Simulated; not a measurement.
# Ta2O5: the cell at several levels of theory

How does the equilibrium cell of Ta2O5 (database structure) depend on the functional? It is relaxed with PBE and r2SCAN.

Program: an electronic-structure code. PAW datasets, plane waves, zero pressure. (Simulation; spin polarisation is off.)

### 1 The structure to begin with

Space group P2/m (No. 10), monoclinic; a = 3.841 Å, b = 3.863 Å, c = 6.778 Å, β = 105.6° in the conventional setting, 13.84 Å³ an atom. Ta has 6 O at 1.90–2.21 Å; O has 2 Ta at 1.93 Å; O has 3 Ta at 1.98–2.21 Å; O has 2 Ta at 1.90 Å.

As a file:

Space group P2/m (No. 10). a = 3.841 Å, b = 3.863 Å, c = 6.778 Å, α = 90.00°, β = 105.57°, γ = 90.00°
```json
{"atom": "Ta", "site": "2m", "symmetry": "m", "x": "0.6495", "y": "0.0000", "z": "0.7913"}
{"atom": "O", "site": "2n", "symmetry": "m", "x": "0.6621", "y": "0.5000", "z": "0.7983"}
{"atom": "O", "site": "2m", "symmetry": "m", "x": "0.1898", "y": "0.0000", "z": "0.8706"}
{"atom": "O", "site": "1g", "symmetry": "2/m", "x": "0.5000", "y": "0.0000", "z": "0.5000"}
```

### 2 PBE: cell and atoms

Input file input.yaml:

```yaml
crystal:
  lattice:
    - [3.8414080139, 0.0, 0.0]
    - [0.0, 3.86271575, 0.0]
    - [-1.8189421445, 0.0, 6.5289594201]
  atoms:
    - { symbol: Ta, position: [0.64953073, 0.0, 0.79131453] }
    - { symbol: Ta, position: [0.35046927, 0.0, 0.20868547] }
    - { symbol: O, position: [0.6621243, 0.5, 0.79832929] }
    - { symbol: O, position: [0.3378757, 0.5, 0.20167071] }
    - { symbol: O, position: [0.18976057, 0.0, 0.87062125] }
    - { symbol: O, position: [0.81023943, 0.0, 0.12937875] }
    - { symbol: O, position: [0.5, 0.0, 0.5] }
kpoints:
  mp_grid: { grid: [6, 6, 4] }
hamiltonian:
  xc: pbe
scf:
  occupations: { method: fermi_dirac, width: 0.02 }
relax:
  f_tol: 0.005
  cell: {}
```

The run is started by

```sh
$ dft run input.yaml --threads 4 --pin off --max-ram 5529MiB --backend cpu --events-out ev --progress --plain --runs-dir out
```

The log of the run, shortened:

```text
Warning: RAYON_NUM_THREADS=4 ignored (pool sized by the plan → 4); use --threads N
[...]
Pseudopotentials: kind: paw
Pseudopotential: Ta, paw, valence charge 13, recommended cutoff 420 eV (normal), Ta.paw
Pseudopotential: O, paw, valence charge 6, recommended cutoff 420 eV (normal), O.paw
Functional definition: PBE
[...]
Crystal: 7 atoms, lattice volume = 96.878 Å³
Basis set: ecut = 420 eV, 1913 PW (Γ), exchange–correlation on 54×54×96 points (8 copies of the dense FFT grid, shifted against one another)
Bands: 35, of which v1, the nominal top of the filled ones, is band 28 counted from 1 (27 counted from 0)
Symmetry: 4 space group operations
Space group: P2/m (ITA 10), of the structure as read, at distance tolerance 4.6e-5 Å
k-points: 56 of 144
[...]
SCF iter   1: F=—  HF=-22709.178548 eV  |F-HF|=—  |Δ(HF+E_count)|=         —  Δρ=3.62e-3  dr2=8.25e-3  ethr=1.77e-3  ⟨swp⟩=6.0  Hψ=8169  notcnv=0
[...]
relax step   1: F+E_penalty+E_count = -22709.17792654 eV  Δ(F+E_penalty+E_count) = +0.000e0 eV  max|allowed force component| = 6.914e-2 eV/Å  Δτ_max = 0.0000 Å  P = +4.169 GPa  Ω = 96.878 Å³  (7 SCF iters, dr2 threshold 1.00e-7 eV, accepted)
[...]
relax step   7: F+E_penalty+E_count = -22709.20223157 eV  Δ(F+E_penalty+E_count) = +1.475e-4 eV  max|allowed force component| = 6.399e-4 eV/Å  Δτ_max = 0.0068 Å  P = +0.004 GPa  Ω = 98.706 Å³  energy of the carried Pulay correction = -2.316e-4 eV  (6 SCF iters, dr2 threshold 8.13e-8 eV, accepted)
[...]
  atom   1  Ta    -0.00031594     0.00000000     0.00008141
  atom   2  Ta     0.00031594     0.00000000    -0.00008141
  atom   3  O     -0.00065117     0.00000000     0.00041046
  atom   4  O      0.00065117     0.00000000    -0.00041046
  atom   5  O     -0.00021784     0.00000000    -0.00022318
  atom   6  O      0.00021784     0.00000000     0.00022318
  atom   7  O      0.00000000     0.00000000     0.00000000
[...]
--- Stress (GPa, compression-positive) ---
        0.007447       0.000000      -0.018559
        0.000000       0.005288       0.000000
       -0.018559       0.000000       0.007471
  P = ⅓ Tr σ = 0.0067 GPa (0.067 kbar)
--- Relaxed structure (6 steps of the walk, 6 accepted, 2 SCFs on fresh bases) ---
  F+E_penalty+E_count = -22709.20248945 eV   max|allowed force component| = 6.512e-4 eV/Å   (the final SCF, on the basis selected at the relaxed cell)
  cell:  # Å, volume = 98.7065 Å³
    - [3.8660922950393366, -5.87247320671824e-18, -0.02644726814551947]
    - [-5.905046968445788e-18, 3.885926789846505, 5.458401432963526e-18]
    - [-1.875580861079532, 1.200673910592374e-17, 6.583032965863373]
  atoms:
    - { symbol: Ta, position: [0.645863080250245, -9.657210012872777e-20, 0.7910572178867269] }
    - { symbol: Ta, position: [0.35413691974975475, 9.657210012872815e-20, 0.20894278211327272] }
    - { symbol: O, position: [0.6498927783319193, 0.4999999999999999, 0.796851582030562] }
    - { symbol: O, position: [0.3501072216680806, 0.4999999999999999, 0.2031484179694383] }
    - { symbol: O, position: [0.1854833440755885, -2.4450946042684364e-19, 0.869969765296926] }
    - { symbol: O, position: [0.8145166559244112, 2.445094604268439e-19, 0.13003023470307407] }
    - { symbol: O, position: [0.5, 0.0, 0.49999999999999994] }
```

Wall time 25 s (4 threads of Arm Neoverse V1, shared host); peak memory 0.49 GiB.

The path of the relaxation:

```
step  energy change (meV/atom)  largest force (eV/Å)  pressure (GPa)  volume (Å³/atom)
   1                       0.0                0.0691            4.17            13.840
   2                      -2.1                0.0263           -0.59            14.126
   3                      -2.4                0.0172           -0.04            14.093
   4                      -2.4                0.0054            0.00            14.092
   5                      -2.4                0.0014            0.00            14.092
   6                      -3.5                0.0012            0.14            14.092
   7                      -3.5                0.0006            0.00            14.101
   8                      -3.5                0.0007            0.01            14.101
```

Step 6 solves the same cell on a plane-wave basis chosen anew, so the energy can jump there without a move.

The table lists every geometry solved, with passes on a fresh basis, whose energies don't compare exactly with the rows above.

```
                        before    after   change
                a (Å)    3.841    3.866  +0.64 %
                b (Å)    3.863    3.886  +0.60 %
                c (Å)    6.778    6.845  +0.99 %
                β (°)  105.568  106.295  +0.69 %
     volume (Å³/atom)   13.840   14.101  +1.89 %
shortest distance (Å)    1.903    1.912  +0.51 %
          space group     P2/m     P2/m     same
```

[end of part 1 of 2]
